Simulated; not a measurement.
# LaI2: stress in a strained cell

LaI2 is deformed so: equal xx and yy strain of +2 %. What stress and forces result, by LAPW, PAW and all-electron datasets made for the crystal?

Program: an electronic-structure code. Level of theory: DFT PBEsol, scalar-relativistic. These are calculated values, not measurements.

## (1) Starting point

Symmetry: I4/mmm, No. 139, tetragonal system. Conventional cell: a = 3.922 Å, b = 3.922 Å, c = 13.970 Å, α = 90.00°, β = 90.00°, γ = 90.00°. Around La (site symmetry 4/mmm) lie 8 I at 3.35 Å. I (site symmetry 4mm) is surrounded by 4 La at 3.35 Å.

Structure file:

```xyz
3
Lattice="-1.9610 1.9610 6.9850 1.9610 -1.9610 6.9850 1.9610 1.9610 -6.9850" Properties=species:S:1:pos:R:3 pbc="T T T"
La    0.0000    0.0000    0.0000
I     0.0000    0.0000    5.0991
I     0.0000    0.0000    8.8710
```

Atoms are numbered in the order of the input: La1, I2, I3.

## (2) After the deformation

Space group I4/mmm before, I4/mmm after.

## (3) All-electron LAPW

File input.yaml:

```yaml
crystal:
  lattice:
    - [-2.00022, 2.00022, 6.985]
    - [2.00022, -2.00022, 6.985]
    - [2.00022, 2.00022, -6.985]
  atoms:
    - { symbol: La, position: [0.0, 0.0, 0.0] }
    - { symbol: I, position: [0.365, 0.365, 0.0] }
    - { symbol: I, position: [0.635, 0.635, 0.0] }
kpoints:
  mp_grid: { grid: [9, 9, 9] }
  band_path:
    path:
      - [0.0, 0.0, 0.0]
      - [0.0, 0.0, 0.5]
      - [0.25, 0.25, 0.25]
      - [0.0, 0.5, 0.0]
      - [0.0, 0.0, 0.0]
      - [0.5, 0.5, -0.5]
      - [0.2705004181, 0.7294995819, -0.2705004181]
      - [-0.2705004181, 0.2705004181, 0.2705004181]
      - [0.0, 0.0, 0.0]
    npoints: 5
scf:
  occupations: { method: fermi_dirac, width: 0.02 }
hamiltonian:
  xc: pbesol
  pseudopotentials: { kind: all_electron, lapw: { basis_error: 0.001 } }
output:
  forces: true
  stress: true
  eigenvalues: true
```

Run with:

```
$ dft run input.yaml --threads 1 --pin off --max-ram 4096MiB --backend cpu --events-out ev --progress --plain --runs-dir out
```

Log (excerpt; [...] marks lines left out):

```text
LAPW: plane waves up to 6.078 Å⁻¹, error target 1.0e-3 eV per atom; small_component_spin mean_spin; I in spheres of 1.685 Å, 25 of its electrons in bands, Dirac shells []; La in spheres of 1.714 Å, 27 of its electrons in bands, Dirac shells []
[...]
Pseudopotentials: kind: all_electron
Pseudopotential: La, LAPW, valence charge 27, Koelling and Harmon's equation, gaussian nucleus
Pseudopotential: I, LAPW, valence charge 25, Koelling and Harmon's equation, gaussian nucleus
Functional definition: PBEsol
[...]
Crystal: 3 atoms, lattice volume = 111.785 Å³
Basis set: ecut = 140.73604230275842 eV, 417 PW (Γ), FFT grids on a1+a3, a2+a3, a3, exchange–correlation at level 2
Bands: 47, of which v1, the nominal top of the filled ones, is band 39 counted from 1 (38 counted from 0)
Symmetry: 16 space group operations
Space group: I4/mmm (ITA 139), of the structure as read, at distance tolerance 4.8e-5 Å
k-points: 75 of 729
[...]
SCF iter   1: F=—  HF=-618146.664492 eV  |F-HF|=—  |Δ(HF+E_count)|=         —  Δρ=1.35e-2  dr2=1.53e0  ethr=1.99e-3  ⟨swp⟩=2.0  Hψ=22094  notcnv=0
[...]
the basis was enlarged: its passes take 335.6 KiB over the memory plan, 1 of 1 planned eigensolver slots
[...]
SCF iter   8: F=-618146.308031 eV  HF=-618146.308031 eV  |F-HF|=1.23e-8  |Δ(HF+E_count)|=   1.30e-7  Δρ=5.64e-6  dr2=1.40e-8  ethr=2.68e-10  ⟨swp⟩=2.9  Hψ=11175  notcnv=0
[...]
NSCF: frozen V_eff on 41 k-points
SCF converged after 8 iterations
Free energy (F): -618146.308031 eV
[...]
E sigma→0 (E₀):  -618146.307303 eV
Entropy (-TS):   -0.001456 eV (-0.485 meV/atom)
Fermi energy:    11.543850 eV
[...]
--- Forces (eV/Å), atoms counted from 1 ---
  atom   1  La     0.00000000     0.00000000     0.00000000
  atom   2  I     -0.00000000     0.00000000     0.29648715
  atom   3  I      0.00000000    -0.00000000    -0.29648715
[...]
--- Stress (GPa, compression-positive) ---
       -3.148718       0.000000      -0.000000
        0.000000      -3.148718      -0.000000
       -0.000000      -0.000000      -1.594457
  P = ⅓ Tr σ = -2.6306 GPa (-26.306 kbar)
--- Band table (eV; the first three rows and the last of 75) ---
[...]
```

Wall time 72 s (1 thread of AMD EPYC 7R43 (Zen 3), shared host); peak memory 0.56 GiB.

In short: pressure -2.63 GPa; no gap; largest force 0.296 eV/Å.

## (4) PAW with frozen cores

File input.yaml:

```yaml
crystal:
  lattice:
    - [-2.00022, 2.00022, 6.985]
    - [2.00022, -2.00022, 6.985]
    - [2.00022, 2.00022, -6.985]
  atoms:
    - { symbol: La, position: [0.0, 0.0, 0.0] }
    - { symbol: I, position: [0.365, 0.365, 0.0] }
    - { symbol: I, position: [0.635, 0.635, 0.0] }
kpoints:
  mp_grid: { grid: [9, 9, 9] }
scf:
  occupations: { method: fermi_dirac, width: 0.02 }
hamiltonian:
  xc: pbesol
  pseudopotentials: { kind: paw }
output:
  forces: true
  stress: true
  eigenvalues: true
  efg: { contact_densities: true }
```

Run with:

```
$ dft run input.yaml --threads 1 --pin off --max-ram 4096MiB --backend cpu --events-out ev --progress --plain --runs-dir out
```

Log (excerpt; [...] marks lines left out):

```text
[...]
I, La: output.efg is read without spin–orbit coupling, which moves field gradients at and beside such atoms by some per cent and up to a factor of two; PAW files take it under magnetization.noncollinear and magnetization.spin_orbit
[...]
Pseudopotentials: kind: paw
Pseudopotential: La, paw, valence charge 11, recommended cutoff 420 eV (normal)
Pseudopotential: I, paw, valence charge 17, recommended cutoff 420 eV (normal)
Functional definition: PBEsol
[...]
Crystal: 3 atoms, lattice volume = 111.785 Å³
Basis set: ecut = 420 eV, 2195 PW (Γ), FFT grids on a1+a3, a2+a3, a3, exchange–correlation on 54×54×108 points (8 copies of the dense FFT grid, shifted against one another)
Bands: 27, of which v1, the nominal top of the filled ones, is band 23 counted from 1 (22 counted from 0)
Symmetry: 16 space group operations
[...]
  atom   2  I      0.00000000     0.00000000     0.29861530
  atom   3  I     -0.00000000     0.00000000    -0.29861530
[...]
--- Stress (GPa, compression-positive) ---
       -3.163437       0.000000      -0.000000
        0.000000      -3.163437       0.000000
       -0.000000       0.000000      -1.610899
  P = ⅓ Tr σ = -2.6459 GPa (-26.459 kbar)
--- PAW observables at the nuclei: V_zz in 10²¹ V/m², potentials from the cell's mean, atoms counted from 1 ---
  atom   1  La V_zz =    +7.294895   η = 0.0000   by run symmetry: allowed
            electrostatic potential = -9872.689817 V   contact ρ = 2244003.609358 e/Å³
  atom   2  I  V_zz =    -5.412505   η = 0.0000   by run symmetry: allowed
            electrostatic potential = -8889.574006 V   contact ρ = 1601680.335912 e/Å³
  atom   3  I  V_zz =    -5.412505   η = 0.0000   by run symmetry: allowed
            electrostatic potential = -8889.574006 V   contact ρ = 1601680.335912 e/Å³
--- Band table (eV; the first three rows and the last of 75) ---
[... band rows left out ...]
[...]
```

It took 19 s on 1 thread of AMD EPYC 7R43 (Zen 3), shared host; peak memory 0.61 GiB.

Result: pressure -2.65 GPa; no gap; largest force 0.299 eV/Å; Vzz La1 7.29 (η = 0.00), I2 -5.41 (η = 0.00) (10²¹ V/m²).

## (5) All-electron PAW on datasets made for the crystal

input.yaml: that of step 4 with these lines changed.

```diff
@@ -15,3 +15,3 @@
   xc: pbesol
-  pseudopotentials: { kind: paw }
+  pseudopotentials: { kind: all_electron, datasets: crystal }
 output:
```

Run with:

```
$ dft run input.yaml --threads 1 --pin off --max-ram 4096MiB --backend cpu --events-out ev --progress --plain --runs-dir out
```

Log (excerpt; [...] marks lines left out):

```text
[...]
band count auto-derived: 26 (N_el = 25.0; filled up to band 13; 17 by the electrons, moments and atoms)
I, La: output.efg is read without spin–orbit coupling, which moves field gradients at and beside such atoms by some per cent and up to a factor of two; PAW files take it under magnetization.noncollinear and magnetization.spin_orbit
[...]
Pseudopotentials: kind: all_electron
Pseudopotential: La, paw, valence charge 11, recommended cutoff 260 eV (normal), Koelling and Harmon's equation, gaussian nucleus
Pseudopotential: I, paw, valence charge 17, recommended cutoff 260 eV (normal), Koelling and Harmon's equation, gaussian nucleus
Functional definition: PBEsol
[...]
Crystal: 3 atoms, lattice volume = 111.785 Å³
Basis set: ecut = 260 eV, 1079 PW (Γ), FFT grids on a1+a3, a2+a3, a3, exchange–correlation on 48×48×80 points (8 copies of the dense FFT grid, shifted against one another)
[...]
  atom   3  I      0.00000000     0.00000000    -0.29638691
[...]
--- Stress (GPa, compression-positive) ---
       -3.150641      -0.000000       0.000000
       -0.000000      -3.150641       0.000000
       -0.000000       0.000000      -1.596651
  P = ⅓ Tr σ = -2.6326 GPa (-26.326 kbar)
  It holds what live shells' own plane waves past their cutoff add
--- PAW observables at the nuclei: V_zz in 10²¹ V/m², potentials from the cell's mean, atoms counted from 1 ---
  atom   1  La V_zz =    +7.523254   η = 0.0000   by run symmetry: allowed
            electrostatic potential = -9870.567180 V   contact ρ = 2243552.080596 e/Å³
  atom   2  I  V_zz =    -5.436320   η = 0.0000   by run symmetry: allowed
            electrostatic potential = -8887.564138 V   contact ρ = 1601474.365562 e/Å³
  atom   3  I  V_zz =    -5.436320   η = 0.0000   by run symmetry: allowed
            electrostatic potential = -8887.564138 V   contact ρ = 1601474.365562 e/Å³
--- Band table (eV; the first three rows and the last of 75) ---
[... band rows left out ...]
[...]
```

Run time: 37 s. Hardware: 1 thread of AMD EPYC 7R43 (Zen 3), shared host; peak memory 0.94 GiB.

Result: pressure -2.63 GPa; no gap; largest force 0.296 eV/Å; Vzz La1 7.52 (η = 0.00), I2 -5.44 (η = 0.00) (10²¹ V/m²).

## (6) Side by side

Stress (GPa, compression positive):

```csv
method,xx,yy,zz,yz,xz,xy
LAPW,-3.15,-3.15,-1.59,0.00,0.00,0.00
PAW,-3.16,-3.16,-1.61,0.00,0.00,0.00
crystal datasets,-3.15,-3.15,-1.60,0.00,0.00,0.00
```

Forces (eV/Å):

```csv
atom,LAPW x,LAPW y,LAPW z,PAW x,PAW y,PAW z,crystal datasets x,crystal datasets y,crystal datasets z
La1,0.000,0.000,0.000,0.000,0.000,0.000,0.000,0.000,0.000
I2,0.000,0.000,0.296,0.000,0.000,0.299,0.000,0.000,0.296
I3,0.000,0.000,-0.296,0.000,0.000,-0.299,0.000,0.000,-0.296
```

| method | pressure (GPa) | largest force (eV/Å) | Vzz La1 (10²¹ V/m²) | Vzz I2 (10²¹ V/m²) | SCF cycles, by the record's count |
| --- | --- | --- | --- | --- | --- |
| LAPW | -2.63 | 0.296 | – | – | 8 |
| PAW | -2.65 | 0.299 | 7.29 | -5.41 | 7 |
| crystal datasets | -2.63 | 0.296 | 7.52 | -5.44 | 9 |

## (7) Outcome

| quantity | value |
| --- | --- |
| pressure | LAPW -2.63, PAW -2.65, crystal datasets -2.63 GPa |
| largest shear or deviatoric stress (LAPW) | 1.04 GPa |

The largest part of the stress beyond the pressure is 1.04 GPa in size, in the zz component; the atoms are carried along and not relaxed. No run of the undeformed cell stands beside it, so pressure and stress hold what the given cell had before the change, as far as its symmetry allows. PAW: stress within 0.02 GPa of LAPW, forces within 3 meV/Å. Crystal datasets: stress within 0.01 GPa of LAPW, forces within 1 meV/Å. Spin-orbit coupling is left out, though the cell holds La; in elements this heavy it can shift bands and gaps by tenths of an eV.
